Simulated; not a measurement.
# InBi: from the listed structure to its properties, part 3 of 3

This session takes InBi and sets out to relax cell and atoms and see whether it has a gap, which orbitals make up the states near it and how charge is shared.

DFT r2SCAN, scalar-relativistic, plane waves, PAW. The steps go on from the part before.

**4. Electronic structure at the relaxed geometry**

The COD entry's cell or inner coordinates are ideal or old and differ from later refinements, so a difference from it is no clean test against experiment.

Input file input.yaml:

```yaml
crystal:
  lattice:
    - [4.8418764388, 0.0, 0.0]
    - [0.0, 4.8418764388, 0.0]
    - [0.0, 0.0, 5.3948673967]
  atoms:
    - { symbol: In, position: [0.0, 0.0, 0.0] }
    - { symbol: In, position: [0.5, 0.5, 0.0] }
    - { symbol: Bi, position: [0.0, 0.5, 0.3540468001] }
    - { symbol: Bi, position: [0.5, 0.0, 0.6459531999] }
basis:
  ecutwfc: 500
kpoints:
  mp_grid: { grid: [8, 8, 10] }
  band_path:
    path:
      - [[0.0, 0.0, 0.0], [0.0, 0.5, 0.0], [0.5, 0.5, 0.0], [0.0, 0.0, 0.0], [0.0, 0.0, 0.5], [0.0, 0.5, 0.5], [0.5, 0.5, 0.5], [0.0, 0.0, 0.5]]
      - [[0.0, 0.5, 0.0], [0.0, 0.5, 0.5]]
      - [[0.5, 0.5, 0.0], [0.5, 0.5, 0.5]]
    npoints: 14
hamiltonian:
  xc: r2scan
scf:
  occupations: { method: gaussian, width: 0.1 }
  n_extra_bands: 10
output:
  forces: true
  stress: true
  eigenvalues: true
  populations: true
  dos: { projected: true, de: 0.02, nscf_kmesh: { grid: [12, 12, 15] } }
  bader: true
  write_density: true
  write_potential: true
  elf: true
  volumetric_format: npy
```

On the command line:

```console
dft run input.yaml --threads 2 --pin off --max-ram 5120MiB --backend cpu --events-out ev --progress --plain --runs-dir out
```

Output:

```text
Warning: RAYON_NUM_THREADS=2 ignored (pool sized by the plan → 2); use --threads N
scf.n_extra_bands = 10 over 28 filled bands (N_el = 56.0): the run solves 38 bands
Engine: dft, x86_64-unknown-linux-gnu
Pseudopotentials: kind: paw
Pseudopotential: In, paw, valence charge 13, recommended cutoff 500 eV (meta_gga), In.paw
Pseudopotential: Bi, paw, valence charge 15, recommended cutoff 500 eV (meta_gga), Bi.paw
Functional definition: r2SCAN
  parameter k0 = 0.174
  parameter k1 = 0.065
  parameter a1 = 4.9479
  exchange = r2scan_x(k0 = k0, k1 = k1, a1 = a1)
  correlation = r2scan_c
Crystal: 4 atoms, lattice volume = 126.476 Å³
Basis set: ecut = 500 eV, 3211 PW (Γ), exchange–correlation on 144×144×160 points (64 copies of the dense FFT grid, shifted against one another)
Bands: 38, of which v1, the nominal top of the filled ones, is band 28 counted from 1 (27 counted from 0)
Symmetry: 16 space group operations
Space group: P4/nmm (ITA 129), of the structure as read, at distance tolerance 5.0e-5 Å
k-points: 90 of 640
Non-local potential: In, projectors of the file, l = 0: 2, l = 1: 2, l = 2: 2, l = 3: 2
Non-local potential: Bi, projectors of the file, l = 0: 2, l = 1: 2, l = 2: 2, l = 3: 2
PAW form: soft (Blöchl's): semilocal exchange-correlation on the pseudo side does not see the compensation charge
PAW frozen core: In, regenerated for the run's functional (the file was generated under x = pbe(κ = 0.804, μ = 0.2195149727645171), c = pbe(β = 0.06672455060314922))
PAW frozen core: Bi, regenerated for the run's functional (the file was generated under x = pbe(κ = 0.804, μ = 0.2195149727645171), c = pbe(β = 0.06672455060314922))
PAW one-centre angular grid: In, 590 points (default); XC on 289 of its mesh's 2783 points in the sphere
PAW one-centre angular grid: Bi, 590 points (default); XC on 160 Gauss nodes
Initial density: superposition of atomic densities (neutral atoms: chi_scale 0, normalization atom), corrected by the library's trained network
Initial wavefunctions: pseudopotential atomic-orbital guess
Functional: x = r2scan, c = r2scan; τ floored in thin density (d = 2e-4 eV/Å³)
SCF iter   1: F=—  HF=-36045.854937 eV  |F-HF|=—  |Δ(HF+E_count)|=         —  Δρ=6.39e-3  dr2=5.17e-2  dr2_τ=6.80e-3  ethr=1.77e-3  ⟨swp⟩=8.1  Hψ=15910  notcnv=0  defer=76
preconditioner: auto → Kerker (q_TF=auto, 2.382 Å⁻¹)  [metal: Δε(μ)=0.016 eV  Ē_g=19.926 eV  σ=0.100 eV  W_gap=0.09  n_scr=28 (ndim 8)  ℏωp=24.7 eV  f_vac=0.000  D(μ)=0.85/eV (n_scr^D=0)]
SCF iter   2: F=—  HF=-36045.867536 eV  |F-HF|=—  |Δ(HF+E_count)|=   1.26e-2  Δρ=3.38e-3  dr2=1.98e-2  dr2_τ=2.66e-4  ethr=9.23e-5  ⟨swp⟩=2.4  Hψ=5617  notcnv=0  defer=175
SCF iter   3: F=—  HF=-36045.866198 eV  |F-HF|=—  |Δ(HF+E_count)|=   1.34e-3  Δρ=6.89e-4  dr2=1.67e-3  dr2_τ=1.79e-5  ethr=3.54e-5  ⟨swp⟩=2.2  Hψ=4097  notcnv=0  defer=175
SCF iter   4: F=—  HF=-36045.866170 eV  |F-HF|=—  |Δ(HF+E_count)|=   2.76e-5  Δρ=2.22e-4  dr2=9.74e-5  dr2_τ=1.09e-6  ethr=2.98e-6  ⟨swp⟩=2.0  Hψ=3646  notcnv=0  defer=175
SCF iter   5: F=—  HF=-36045.866200 eV  |F-HF|=—  |Δ(HF+E_count)|=   3.01e-5  Δρ=5.89e-5  dr2=8.38e-6  dr2_τ=9.21e-8  ethr=1.74e-7  ⟨swp⟩=2.0  Hψ=3827  notcnv=0  defer=175
SCF iter   6: F=—  HF=-36045.866205 eV  |F-HF|=—  |Δ(HF+E_count)|=   4.55e-6  Δρ=2.20e-5  dr2=1.24e-6  dr2_τ=8.88e-9  ethr=1.50e-8  ⟨swp⟩=2.0  Hψ=3826  notcnv=0  defer=175
SCF iter   7: F=—  HF=-36045.866205 eV  |F-HF|=—  |Δ(HF+E_count)|=   4.43e-7  Δρ=6.96e-6  dr2=1.06e-7  dr2_τ=1.05e-9  ethr=2.21e-9  ⟨swp⟩=2.2  Hψ=4156  notcnv=0  defer=175
SCF iter   8: F=-36045.866205 eV  HF=-36045.866205 eV  |F-HF|=1.43e-9  |Δ(HF+E_count)|=   4.32e-8  Δρ=2.29e-6  dr2=1.63e-8  dr2_τ=8.62e-11  ethr=1.79e-10  ⟨swp⟩=15.3  Hψ=25990  notcnv=0
SCF 1 converged in 8 iterations: F = -36045.866205 eV  dr2 = 1.63e-8
NSCF: frozen V_eff on 129 k-points
NSCF: frozen V_eff on 224 k-points
SCF converged after 8 iterations
Free energy (F): -36045.866205 eV
Harris-Foulkes:  -36045.866205 eV  (|F-HF|=1.43e-9)
Internal energy: -36045.861863 eV  (E = F + TS)
E sigma→0 (E₀):  -36045.864034 eV
Entropy (-TS):   -0.004343 eV (-1.086 meV/atom)
Fermi energy:    9.283158 eV
--- Per-component energies (eV) ---
  E_band       = -324.369083
  E_kinetic    = 1086.028202
  E_local      = -5463.199778  (includes V_loc(G=0)·N_el)
  E_nonlocal   = 1855.002388
  E_hartree    = 1949.456270
  E_xc         = -682.979269
  E_vxc        = -525.784622  (∫ρ·V_xc dr)
  E_paw        = -29743.159558  (= ΣΔE_a)
  E_vpaw       = -1212.114074  (= ΣTr[D̂ρ^β])
  E_aug_tail   = -0.000529  (compensation charges beyond the density's cutoff)
  E_vtau       = 36.784785  (kinetic-family band-sum trace: ∫τ·v_τ [+ j·A + Jᵃ·Aᵃ] dr)
  E_ewald      = -5050.691774
  E_core_change = 3.682186  (= ΣΔE_core)
  E_smearing   = -0.004343  (= −TS)
  E_closure    = 0.000000  (closes the sum)
  Σ components = -36045.866205   (vs F -36045.866205, Δ=0.00e0)
--- Forces (eV/Å), atoms counted from 1 ---
  atom   1  In     0.00000000     0.00000000     0.00000000
  atom   2  In     0.00000000     0.00000000     0.00000000
  atom   3  Bi     0.00000000     0.00000000     0.00009178
  atom   4  Bi     0.00000000     0.00000000    -0.00009178
  max |Σ_I F_I| component: 0.00e0 eV/Å
--- Stress (GPa, compression-positive) ---
        0.003063       0.000000       0.000000
        0.000000       0.003063       0.000000
        0.000000       0.000000       0.028829
  P = ⅓ Tr σ = 0.0117 GPa (0.117 kbar)
--- Band table (eV; the first three rows and the last of 90) ---
  k-point 0: bands = ["-13.9360", "-13.9355", "-13.9208", "-13.9208", "-13.9007", "-13.9007", "-13.8997", "-13.8966", "-13.8885", "-13.8643", "-5.9938", "-5.9839", "-5.8540", "-5.8404", "-5.8404", "-5.7446", "-5.7446", "-5.7068", "-5.6956", "-5.5881", "-3.0599", "-0.7513", "3.9216", "6.3313", "6.3313", "7.0959", "7.7760", "10.2295", "10.3457", "10.3457", "12.3377", "12.3625", "12.3625", "12.7312", "15.7705", "15.7705", "15.7753", "16.8109"]
  k-point 1: bands = ["-13.9359", "-13.9353", "-13.9207", "-13.9207", "-13.9007", "-13.9007", "-13.8999", "-13.8965", "-13.8883", "-13.8645", "-5.9938", "-5.9843", "-5.8535", "-5.8411", "-5.8411", "-5.7448", "-5.7448", "-5.7069", "-5.6954", "-5.5881", "-3.0185", "-0.8225", "3.8796", "6.3917", "6.3917", "7.1153", "7.9316", "10.0789", "10.1191", "10.1191", "12.5015", "12.5130", "12.5130", "12.6160", "15.8629", "15.8629", "16.1335", "16.8484"]
  k-point 2: bands = ["-13.9354", "-13.9349", "-13.9205", "-13.9205", "-13.9010", "-13.9010", "-13.9003", "-13.8962", "-13.8880", "-13.8649", "-5.9938", "-5.9853", "-5.8522", "-5.8428", "-5.8428", "-5.7453", "-5.7453", "-5.7069", "-5.6947", "-5.5881", "-2.8968", "-1.0216", "3.7888", "6.5714", "6.5714", "7.1684", "8.2510", "9.5961", "9.5961", "9.9314", "12.0290", "12.8477", "12.8477", "13.1941", "15.9577", "15.9577", "16.7752", "16.9607"]
  k-point 89: bands = ["-13.9218", "-13.9218", "-13.9107", "-13.9107", "-13.9055", "-13.9055", "-13.9025", "-13.9025", "-13.8851", "-13.8851", "-5.9376", "-5.9376", "-5.8990", "-5.8990", "-5.7938", "-5.7938", "-5.7302", "-5.7302", "-5.6756", "-5.6756", "-1.3184", "-1.3184", "4.0164", "4.0164", "5.5560", "5.5560", "5.8912", "5.8912", "13.9225", "13.9225", "14.2711", "14.2711", "16.0502", "16.0502", "17.1607", "17.1607", "17.2058", "17.2058"]
--- Löwdin populations: 4 sites ---
  site symbol       q [e]
     0     In     12.9701
     1     In     12.9701
     2     Bi     14.9737
     3     Bi     14.9737
  spilling = 0.002006 (of n_electrons = 56.000000)
--- Bader charges: 4 sites ---
  site symbol  charge [e]  shift [e]
     0     In      0.2580     0.0000
     1     In      0.2580     0.0000
     2     Bi     -0.2580     0.0000
     3     Bi     -0.2580     0.0000
  estimated error of the sums over rays = 3.0e-4 e
```

Wall time 2.1 min (2 threads of AMD EPYC (Zen 3), shared host); peak memory 1.2 GiB.

Site by site:

| atom | Löwdin electrons | Bader charge (e) | Bader volume (Å³) |
| --- | --- | --- | --- |
| In1 | 12.97 | +0.26 | 26.8 |
| In2 | 12.97 | +0.26 | 26.8 |
| Bi3 | 14.97 | -0.26 | 36.4 |
| Bi4 | 14.97 | -0.26 | 36.4 |

bands.tsv at the labelled points (eV, zero at the Fermi level; the bands nearest the Fermi level):

| point | band 25 | band 26 | band 27 | band 28 | band 29 | band 30 | band 31 | band 32 |
| --- | --- | --- | --- | --- | --- | --- | --- | --- |
| Γ | -2.95 | -2.19 | -1.51 | 0.95 | 1.06 | 1.06 | 3.06 | 3.08 |
| X | -2.38 | -2.38 | -1.26 | -1.26 | 1.69 | 1.69 | 3.29 | 3.29 |
| M | -1.90 | -1.90 | -0.82 | -0.82 | 0.54 | 0.54 | 1.09 | 1.09 |
| Γ | -2.95 | -2.19 | -1.51 | 0.95 | 1.06 | 1.06 | 3.06 | 3.08 |
| Z | -1.63 | -1.63 | -1.40 | -1.40 | -1.03 | 1.86 | 2.22 | 3.80 |
| R | -0.84 | -0.84 | -0.59 | -0.59 | 0.24 | 0.24 | 2.68 | 2.68 |
| A | -3.73 | -3.73 | -3.39 | -3.39 | 4.64 | 4.64 | 4.99 | 4.99 |
| Z | -1.63 | -1.63 | -1.40 | -1.40 | -1.03 | 1.86 | 2.22 | 3.80 |
| X | -2.38 | -2.38 | -1.26 | -1.26 | 1.69 | 1.69 | 3.29 | 3.29 |
| R | -0.84 | -0.84 | -0.59 | -0.59 | 0.24 | 0.24 | 2.68 | 2.68 |
| M | -1.90 | -1.90 | -0.82 | -0.82 | 0.54 | 0.54 | 1.09 | 1.09 |
| A | -3.73 | -3.73 | -3.39 | -3.39 | 4.64 | 4.64 | 4.99 | 4.99 |

Counts of states by energy window (eV from the Fermi level), total and by projection:

| from | to | total | In 5s | In 5p | Bi 6p |
| --- | --- | --- | --- | --- | --- |
| -8 | -7 | 0.00 | 0.00 | 0.00 | 0.00 |
| -7 | -6 | 0.20 | 0.08 | 0.03 | 0.08 |
| -6 | -5 | 2.82 | 1.31 | 0.28 | 0.93 |
| -5 | -4 | 0.72 | 0.32 | 0.14 | 0.20 |
| -4 | -3 | 0.86 | 0.12 | 0.29 | 0.43 |
| -3 | -2 | 2.35 | 0.12 | 0.74 | 1.42 |
| -2 | -1 | 2.71 | 0.22 | 0.69 | 1.67 |
| -1 | 0 | 2.34 | 0.17 | 0.57 | 1.47 |
| 0 | 1 | 0.92 | 0.22 | 0.21 | 0.45 |
| 1 | 2 | 1.95 | 0.49 | 0.49 | 0.80 |
| 2 | 3 | 2.27 | 0.26 | 0.85 | 0.92 |
| 3 | 4 | 3.37 | 0.17 | 1.63 | 1.20 |
| 4 | 5 | 2.84 | 0.09 | 1.44 | 0.96 |
| 5 | 6 | 1.80 | 0.04 | 1.05 | 0.41 |

Below -8 eV lie 44 or so more states.

Density in a lattice plane of the grid's cell (edges 4.84 and 5.39 Å, at 0.000 of the third edge), which holds In and Bi.

Values in e/Å³, 12 rows by 10 columns:
```
 6.02  2.62  0.40  0.18  0.16  0.17  0.16  0.18  0.40  2.62
 0.87  0.50  0.25  0.27  0.46  0.68  0.46  0.27  0.25  0.50
 0.16  0.16  0.20  0.50  2.30  4.19  2.30  0.50  0.20  0.16
 0.06  0.08  0.18  0.84  4.96  7.82  4.96  0.84  0.18  0.08
 0.03  0.05  0.14  0.67  3.90  6.20  3.90  0.67  0.14  0.05
 0.03  0.04  0.09  0.31  1.04  1.94  1.04  0.31  0.09  0.04
 0.03  0.04  0.05  0.12  0.24  0.32  0.24  0.12  0.05  0.04
 0.06  0.05  0.04  0.05  0.07  0.08  0.07  0.05  0.04  0.05
 0.16  0.12  0.07  0.04  0.03  0.03  0.03  0.04  0.07  0.12
 0.87  0.48  0.15  0.05  0.03  0.02  0.03  0.05  0.15  0.48
 6.02  2.63  0.36  0.09  0.04  0.04  0.04  0.09  0.36  2.63
13.05  5.38  0.55  0.14  0.08  0.07  0.08  0.14  0.55  5.38
```
Columns run along the first of these edges and rows up along the second, over one cell in 10 and 12 even steps from the bottom left corner. Atoms in the plane (fractional): In at (0.00, 0.00), Bi at (0.50, 0.65).

ELF in the same plane.

Ten even steps from '0' (0.00) to '9' (0.56):
```
0013445665555566544310
1234446776656677644432
4444468766666667864444
4445688766666667886544
4556787776444677787655
4456777763111367777654
2245777752242257777542
1124677863111368776421
0013578886434688875310
0012478888777888874210
0001257999888999752100
1111124799999997421111
2221112357888753211122
4433211112343211112334
4444321000111000123444
4444432100000001234444
4444443210000012344444
1234444321111123444432
0013444432222234444310
0003444543333345444300
```
Columns run along the first of these edges and rows up along the second, over one cell in 22 and 20 even steps from the bottom left corner. Atoms in the plane (fractional): In at (0.00, 0.00), Bi at (0.50, 0.65).

Both are smooth fields of the valence electrons: close to the nuclei they are not physical.

Outside the cores ELF peaks at 0.56 beside Bi, off the lines to its neighbours, 1.3 Å from Bi; 0.48 on the Bi–In line, 1.4 Å from Bi.

**5. Outcome**

What follows sums up all 3 parts. Changes of volume or cell count from the first structure of part 1.

```
                                                               quantity                                                                      value
                                                           relaxed cell  a = 4.842 Å, b = 4.842 Å, c = 5.395 Å, α = 90.00°, β = 90.00°, γ = 90.00°
                                                   space group (0.01 Å)                                                           P4/nmm (No. 129)
                                                                 volume                                                              31.62 Å³/atom
formation energy (elements from runs with the same settings, not shown)                                                              -0.03 eV/atom
                                                                    gap                                                               none (metal)
                                              states at the Fermi level                                                       0.67 per eV per cell
                                                          Bader charges                                                       In +0.26, Bi -0.26 e
```

In words: Relaxation raised the volume by 6.3 %. The shape changed too: the edges of the input's cell moved by -2.4, -2.4, +11.5 %. One edge grew alone, across layers that this level holds without a dispersion term. Against the measured lattice constant a of InBi, 5.01 Å (quoted in “A topological material in the III-V family: heteroepitaxial InBi on InAs”, 2018, arxiv:1806.03061), the calculated 4.842 Å is off by -3.4 %. Against the measured lattice constant c of InBi, 4.776 Å (“Extremely large magnetoresistance induced by hidden three-dimensional Dirac bands in nonmagnetic semimetal InBi”, 2018, arxiv:1811.09383), the calculated 5.395 Å is off by +13.0 %. So large a difference can come from the functional (as between layers that it hardly binds), but also from another choice of axes, another phase or a misread value. That is the cell relaxed with r2SCAN, without thermal expansion or zero-point motion. This level has no dispersion term, which layered crystals need along their stacking axis. It comes out metallic. Of the projected weight within 0.25 eV of the Fermi level, the largest part is Bi 6p (65 %) and In 5p (23 %). Charge transfer between the atoms is small (Bader charges up to 0.3 e). These runs have no spin-orbit coupling; with Bi it would split and shift bands.
